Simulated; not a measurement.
# CuNH2 (triplet): PBE, r2SCAN, PBE0, B3LYP, wB97M-V over vertical spin and charge gaps, def2-SVP, part 2 of 3

Gaussian basis; def2-SVP, all electrons in the functionals. Earlier steps stand in the parts before.

**13. PBE0, charge 0, singlet**

Contents of in.yaml:

```yaml
crystal:
  periodic: [false, false, false]
  atoms:
    - {symbol: Cu, position_ang: [0.000000, 0.000000, 0.385068]}
    - {symbol: N, position_ang: [0.000000, 0.000000, -1.452436]}
    - {symbol: H, position_ang: [0.000000, 0.825104, -2.046587]}
    - {symbol: H, position_ang: [0.000000, -0.825104, -2.046587]}
basis:
  gaussian: {orbitals: def2-SVP}
magnetization: {spin_polarized: true, initial_magnetization: 0}
hamiltonian: {xc: {name: PBE0}}
output: {orbitals: {seedname: orbitals}}
```

Run with:

```console
dft run in.yaml --threads 1 --pin off --events-out ev --progress --plain --max-ram 2816MiB --backend cpu
```

Standard output, cut to the lines that bear on the results:

```text
Functional definition: PBE0
  name "PBE0"
  cite "Adamo & Barone, J. Chem. Phys. 110, 6158 (1999) doi:10.1063/1.478522"
  cite "Perdew, Burke & Ernzerhof, Phys. Rev. Lett. 77, 3865 (1996) doi:10.1103/PhysRevLett.77.3865"
  parent pbe
[...]
594 factors; integrals over basis functions are off by at most 8.5e-4 eV
[...]
mean field -46146.11846593 eV, -1695.8385746603 hartree, gradient 1.3e-5 eV, S^2 0.000000; 2 other end points of the search recorded, 0 dependent functions left out
reference -46146.11849750 eV, -1695.8385758207 hartree; 19, 19 occupied and 36, 36 virtual orbitals, 594 factors
Total energy: -46146.11849750 eV, -1695.8385758207 hartree
```

It took 2.3 s on 1 thread of AMD EPYC 7R13, shared host.

From the report: ⟨S²⟩ of the determinant 0.000 (pure singlet: 0.00).

From charge 0, triplet: -24.7 kcal/mol.

**14. PBE0, charge 0, quintet**

in.yaml, as its differences from that of step 13:

```diff
@@ -9,4 +9,4 @@
   gaussian: {orbitals: def2-SVP}
-magnetization: {spin_polarized: true, initial_magnetization: 0}
+magnetization: {spin_polarized: true, initial_magnetization: 4}
 hamiltonian: {xc: {name: PBE0}}
-output: {orbitals: {seedname: orbitals}}
+output: {forces: true, orbitals: {seedname: orbitals}}
```

Launched as before.

Standard output:

```text
Functional definition: PBE0
  name "PBE0"
  cite "Adamo & Barone, J. Chem. Phys. 110, 6158 (1999) doi:10.1063/1.478522"
  cite "Perdew, Burke & Ernzerhof, Phys. Rev. Lett. 77, 3865 (1996) doi:10.1103/PhysRevLett.77.3865"
  parent pbe
  parameter a = 0.25
  parameter kappa = 0.804
  parameter beta = 0.06672455060314922
  exchange = (1 - a)*pbe_x(kappa = kappa, mu = beta*pi^2/3) + a*exact_x
  correlation = pbe_c(beta = beta)
594 factors; integrals over basis functions are off by at most 8.5e-4 eV
mean field evaluation 1: about -46129.5083 eV, gradient 4.3e1 eV
mean field evaluation 2: about -46064.0630 eV, gradient 1.1e2 eV
mean field evaluation 4: about -46138.0348 eV, gradient 7.9e0 eV
mean field evaluation 8: about -46138.4468 eV, gradient 7.4e-1 eV
mean field evaluation 16: about -46138.4572 eV, gradient 1.0e-2 eV
mean field evaluation 32: about -46138.6003 eV, gradient 6.5e-2 eV
mean field evaluation 64: about -46138.4825 eV, gradient 1.4e0 eV
mean field evaluation 96: about -46138.5833 eV, gradient 7.8e-1 eV
mean field evaluation 128: about -46138.5900 eV, gradient 3.0e-1 eV
mean field -46138.60063965 eV, -1695.5622996402 hartree, gradient 1.2e-6 eV, S^2 6.004069; 13 other end points of the search recorded, 0 dependent functions left out
the calculation of the forces begins
reference -46138.60067676 eV, -1695.5623010042 hartree; 21, 17 occupied and 34, 38 virtual orbitals, 594 factors
WARN: the results are in doubt because the forces break the atoms' symmetry
Total energy: -46138.60067676 eV, -1695.5623010042 hartree
Atom 0 at     0.000000     0.000000     0.385068 Å, force     0.000000     0.265492     1.847697 eV/Å
Atom 1 at     0.000000     0.000000    -1.452436 Å, force    -0.000000     1.264523    -0.470812 eV/Å
Atom 2 at     0.000000     0.825104    -2.046587 Å, force     0.000000     0.357378     0.158059 eV/Å
Atom 3 at     0.000000    -0.825104    -2.046587 Å, force     0.000000    -1.887393    -1.534944 eV/Å
Dipole moment:    -0.000000     0.016385    -0.588460 e Å
In doubt: the forces break the atoms' symmetry
```

Wall time 18 s (1 thread of AMD EPYC 7R13, shared host).

From the report: ⟨S²⟩ of the determinant 6.004 (pure quintet: 6.00). The program marks this result as in doubt; its last lines say why.

From charge 0, triplet: +148.7 kcal/mol.

**15. PBE0, charge 1, doublet**

in.yaml, as its differences from that of step 14:

```diff
@@ -9,4 +9,5 @@
   gaussian: {orbitals: def2-SVP}
-magnetization: {spin_polarized: true, initial_magnetization: 4}
+total_charge: 1
+magnetization: {spin_polarized: true, initial_magnetization: 1}
 hamiltonian: {xc: {name: PBE0}}
-output: {forces: true, orbitals: {seedname: orbitals}}
+output: {orbitals: {seedname: orbitals}}
```

The command is unchanged.

Standard output, cut to the lines that bear on the results:

```text
Functional definition: PBE0
  name "PBE0"
  cite "Adamo & Barone, J. Chem. Phys. 110, 6158 (1999) doi:10.1063/1.478522"
  cite "Perdew, Burke & Ernzerhof, Phys. Rev. Lett. 77, 3865 (1996) doi:10.1103/PhysRevLett.77.3865"
  parent pbe
[...]
594 factors; integrals over basis functions are off by at most 8.5e-4 eV
[...]
mean field -46139.10077628 eV, -1695.5806793226 hartree, gradient 5.4e-5 eV, S^2 0.755790; 0 other end points of the search recorded, 0 dependent functions left out
reference -46139.10081768 eV, -1695.5806808438 hartree; 19, 18 occupied and 36, 37 virtual orbitals, 594 factors
Total energy: -46139.10081768 eV, -1695.5806808438 hartree
```

Run time: 1.6 s. Hardware: 1 thread of AMD EPYC 7R13, shared host.

From the report: ⟨S²⟩ of the determinant 0.756 (pure doublet: 0.75).

From charge 0, triplet: +137.1 kcal/mol.

Orbitals, density, ELF and potential are computed afterwards from the orbital file.

Frontier orbitals at PBE0/def2-SVP (alpha spin), with the share of their density that lies nearest to each atom:

```tsv
orbital	energy (eV)	lies on
HOMO-1	-14.56	Cu1 70 %; N2 25 %
HOMO	-14.07	Cu1 89 %; N2 8 %
LUMO	-7.75	Cu1 90 %
```

ELF in a plane through or near 4 of the atoms.

Ten even steps from '0' (0.00) to '9' (1.00):
```
0000000000000000000000000000
0000000000000000000000000000
0000000000000000000000000000
0000000000000000000000000000
0000000002553000000000000000
0000000037987300000000000000
0000000179999731111100000000
0000000179999854211210000000
0000000048999876224431000000
0000000002574548356563000000
0000000002573158356463000000
0000000147999876224431000000
0000000179999854211110000000
0000000179999731111100000000
0000000037997300000000000000
0000000002563000000000000000
0000000000000000000000000000
0000000000000000000000000000
0000000000000000000000000000
0000000000000000000000000000
```
The map spans 8.6 Å across and 6.9 Å up, centred on the molecule. Atoms in the plane (x, y in Å): Cu1 (1.7, 0.0), N2 (-0.2, 0.0), H3 (-0.8, 0.8), H4 (-0.8, -0.8).

log10 of the density (e/Å³) in the same plane.

Ten even steps from ' ' (-4.0) to '@' (2.0):
```
                                                        
                                                        
                                                        
                  ........................              
              ....::--------::::::::::::::::..          
              ..::--========--------------::::..        
            ..::--==++**++++++======++++====--::..      
            ..::==++++******++++++++****++++==--..      
            ..--==++**######****++**######**==--..      
            ..::====++####%%####**%%@@@@%%##++==::      
            ..::====++####%%####**%%@@@@%%##++==::      
            ..--==++**######****++**######**==--..      
            ..::==++++******++++++++****++++==--..      
            ..::--==++**++++++======++++====--::        
              ..::--========--------------::::..        
              ....::--------::::::::::::::....          
                  ........................              
                                                        
                                                        
                                                        
```
The map spans 8.6 Å across and 6.9 Å up, centred on the molecule. Atoms in the plane (x, y in Å): Cu1 (1.7, 0.0), N2 (-0.2, 0.0), H3 (-0.8, 0.8), H4 (-0.8, -0.8).

On the surface of density 0.002 e/bohr³ the electrostatic potential runs from 5.50 V near N2 to 9.59 V near Cu1.

The spin density lies nearest to N2 70 %; Cu1 16 %; H3, H4 about 7 % each.

**16. PBE0, charge 1, quartet**

in.yaml, as its differences from that of step 15:

```diff
@@ -10,4 +10,4 @@
 total_charge: 1
-magnetization: {spin_polarized: true, initial_magnetization: 1}
+magnetization: {spin_polarized: true, initial_magnetization: 3}
 hamiltonian: {xc: {name: PBE0}}
-output: {orbitals: {seedname: orbitals}}
+output: {forces: true, orbitals: {seedname: orbitals}}
```

Same command.

Standard output:

```text
Functional definition: PBE0
  name "PBE0"
  cite "Adamo & Barone, J. Chem. Phys. 110, 6158 (1999) doi:10.1063/1.478522"
  cite "Perdew, Burke & Ernzerhof, Phys. Rev. Lett. 77, 3865 (1996) doi:10.1103/PhysRevLett.77.3865"
  parent pbe
  parameter a = 0.25
  parameter kappa = 0.804
  parameter beta = 0.06672455060314922
  exchange = (1 - a)*pbe_x(kappa = kappa, mu = beta*pi^2/3) + a*exact_x
  correlation = pbe_c(beta = beta)
594 factors; integrals over basis functions are off by at most 8.5e-4 eV
mean field evaluation 1: about -46118.9746 eV, gradient 6.6e1 eV
mean field evaluation 2: about -45383.1508 eV, gradient 3.0e2 eV
mean field evaluation 4: about -46133.8745 eV, gradient 2.1e1 eV
mean field evaluation 8: about -46135.5792 eV, gradient 4.7e-1 eV
mean field evaluation 16: about -46135.6773 eV, gradient 5.2e-3 eV
mean field evaluation 32: about -46135.6616 eV, gradient 2.7e0 eV
mean field -46135.67729582 eV, -1695.4548687362 hartree, gradient 9.5e-6 eV, S^2 3.754556; 4 other end points of the search recorded, 0 dependent functions left out
the calculation of the forces begins
reference -46135.67733901 eV, -1695.4548703232 hartree; 20, 17 occupied and 35, 38 virtual orbitals, 594 factors
Total energy: -46135.67733901 eV, -1695.4548703232 hartree
Atom 0 at     0.000000     0.000000     0.385068 Å, force     0.000000    -0.000000     2.219397 eV/Å
Atom 1 at     0.000000     0.000000    -1.452436 Å, force    -0.000000     0.000000    -1.516939 eV/Å
Atom 2 at     0.000000     0.825104    -2.046587 Å, force     0.000000     0.773718    -0.351229 eV/Å
Atom 3 at     0.000000    -0.825104    -2.046587 Å, force     0.000000    -0.773718    -0.351229 eV/Å
Dipole moment:    -0.000000    -0.000000    -0.895776 e Å
```

Run time: 3 s. Hardware: 1 thread of AMD EPYC 7R13, shared host.

From the report: ⟨S²⟩ of the determinant 3.755 (pure quartet: 3.75).

From charge 0, triplet: +216.1 kcal/mol.

**17. B3LYP, charge 0, triplet**

in.yaml, as its differences from that of step 16:

```diff
@@ -9,5 +9,3 @@
   gaussian: {orbitals: def2-SVP}
-total_charge: 1
-magnetization: {spin_polarized: true, initial_magnetization: 3}
-hamiltonian: {xc: {name: PBE0}}
-output: {forces: true, orbitals: {seedname: orbitals}}
+magnetization: {spin_polarized: true, initial_magnetization: 2}
+hamiltonian: {xc: {name: B3LYP}}
```

The command is unchanged.

Standard output, cut to the lines that bear on the results:

```text
Functional definition: B3LYP
  name "B3LYP"
  cite "Stephens, Devlin, Chabalowski & Frisch, J. Phys. Chem. 98, 11623 (1994) doi:10.1021/j100096a001"
  cite "Becke, Phys. Rev. A 38, 3098 (1988) doi:10.1103/PhysRevA.38.3098"
  cite "Lee, Yang & Parr, Phys. Rev. B 37, 785 (1988) doi:10.1103/PhysRevB.37.785"
  cite "Vosko, Wilk & Nusair, Can. J. Phys. 58, 1200 (1980) doi:10.1139/p80-159"
[...]
594 factors; integrals over basis functions are off by at most 8.5e-4 eV
[...]
mean field -46154.84890293 eV, -1696.1594123023 hartree, gradient 7.5e-6 eV, S^2 2.006796; 4 other end points of the search recorded, 0 dependent functions left out
reference -46154.84911660 eV, -1696.1594201545 hartree; 20, 18 occupied and 35, 37 virtual orbitals, 594 factors
Total energy: -46154.84911660 eV, -1696.1594201545 hartree
```

It took 3.4 s on 1 thread of AMD EPYC 7R13, shared host.

From the report: ⟨S²⟩ of the determinant 2.007 (pure triplet: 2.00).

**18. B3LYP, charge 0, singlet**

in.yaml, as its differences from that of step 17:

```diff
@@ -9,3 +9,3 @@
   gaussian: {orbitals: def2-SVP}
-magnetization: {spin_polarized: true, initial_magnetization: 2}
+magnetization: {spin_polarized: true, initial_magnetization: 0}
 hamiltonian: {xc: {name: B3LYP}}
```

Same command.

Standard output, cut to the lines that bear on the results:

```text
Functional definition: B3LYP
  name "B3LYP"
  cite "Stephens, Devlin, Chabalowski & Frisch, J. Phys. Chem. 98, 11623 (1994) doi:10.1021/j100096a001"
  cite "Becke, Phys. Rev. A 38, 3098 (1988) doi:10.1103/PhysRevA.38.3098"
  cite "Lee, Yang & Parr, Phys. Rev. B 37, 785 (1988) doi:10.1103/PhysRevB.37.785"
  cite "Vosko, Wilk & Nusair, Can. J. Phys. 58, 1200 (1980) doi:10.1139/p80-159"
[...]
594 factors; integrals over basis functions are off by at most 8.5e-4 eV
[...]
mean field -46155.88324612 eV, -1696.1974237136 hartree, gradient 1.4e-5 eV, S^2 0.000000; 2 other end points of the search recorded, 0 dependent functions left out
reference -46155.88345424 eV, -1696.1974313618 hartree; 19, 19 occupied and 36, 36 virtual orbitals, 594 factors
Total energy: -46155.88345424 eV, -1696.1974313618 hartree
```

Wall time 2.3 s (1 thread of AMD EPYC 7R13, shared host).

From the report: ⟨S²⟩ of the determinant 0.000 (pure singlet: 0.00).

From charge 0, triplet: -23.9 kcal/mol.

**19. B3LYP, charge 0, quintet**

in.yaml, as its differences from that of step 18:

```diff
@@ -9,3 +9,3 @@
   gaussian: {orbitals: def2-SVP}
-magnetization: {spin_polarized: true, initial_magnetization: 0}
+magnetization: {spin_polarized: true, initial_magnetization: 4}
 hamiltonian: {xc: {name: B3LYP}}
```

Launched as before.

Standard output, cut to the lines that bear on the results:

```text
Functional definition: B3LYP
  name "B3LYP"
  cite "Stephens, Devlin, Chabalowski & Frisch, J. Phys. Chem. 98, 11623 (1994) doi:10.1021/j100096a001"
  cite "Becke, Phys. Rev. A 38, 3098 (1988) doi:10.1103/PhysRevA.38.3098"
  cite "Lee, Yang & Parr, Phys. Rev. B 37, 785 (1988) doi:10.1103/PhysRevB.37.785"
  cite "Vosko, Wilk & Nusair, Can. J. Phys. 58, 1200 (1980) doi:10.1139/p80-159"
[...]
594 factors; integrals over basis functions are off by at most 8.5e-4 eV
[...]
mean field -46148.15122699 eV, -1695.9132772515 hartree, gradient 1.2e-5 eV, S^2 6.003702; 14 other end points of the search recorded, 0 dependent functions left out
reference -46148.15144124 eV, -1695.9132851250 hartree; 21, 17 occupied and 34, 38 virtual orbitals, 594 factors
Total energy: -46148.15144124 eV, -1695.9132851250 hartree
```

Run time: 15 s. Hardware: 1 thread of AMD EPYC 7R13, shared host.

From the report: ⟨S²⟩ of the determinant 6.004 (pure quintet: 6.00).

From charge 0, triplet: +154.5 kcal/mol.

**20. B3LYP, charge 1, doublet**

in.yaml, as its differences from that of step 19:

```diff
@@ -9,3 +9,4 @@
   gaussian: {orbitals: def2-SVP}
-magnetization: {spin_polarized: true, initial_magnetization: 4}
+total_charge: 1
+magnetization: {spin_polarized: true, initial_magnetization: 1}
 hamiltonian: {xc: {name: B3LYP}}
```

The command is unchanged.

Standard output, cut to the lines that bear on the results:

```text
Functional definition: B3LYP
  name "B3LYP"
  cite "Stephens, Devlin, Chabalowski & Frisch, J. Phys. Chem. 98, 11623 (1994) doi:10.1021/j100096a001"
  cite "Becke, Phys. Rev. A 38, 3098 (1988) doi:10.1103/PhysRevA.38.3098"
  cite "Lee, Yang & Parr, Phys. Rev. B 37, 785 (1988) doi:10.1103/PhysRevB.37.785"
  cite "Vosko, Wilk & Nusair, Can. J. Phys. 58, 1200 (1980) doi:10.1139/p80-159"
[...]
594 factors; integrals over basis functions are off by at most 8.5e-4 eV
[...]
mean field -46148.72164297 eV, -1695.9342396523 hartree, gradient 5.6e-5 eV, S^2 0.755220; 1 other end points of the search recorded, 0 dependent functions left out
reference -46148.72187674 eV, -1695.9342482431 hartree; 19, 18 occupied and 36, 37 virtual orbitals, 594 factors
Total energy: -46148.72187674 eV, -1695.9342482431 hartree
```

Wall time 2 s (1 thread of AMD EPYC 7R13, shared host).

From the report: ⟨S²⟩ of the determinant 0.755 (pure doublet: 0.75).

From charge 0, triplet: +141.3 kcal/mol.

(Continued in part 3 of 3.)
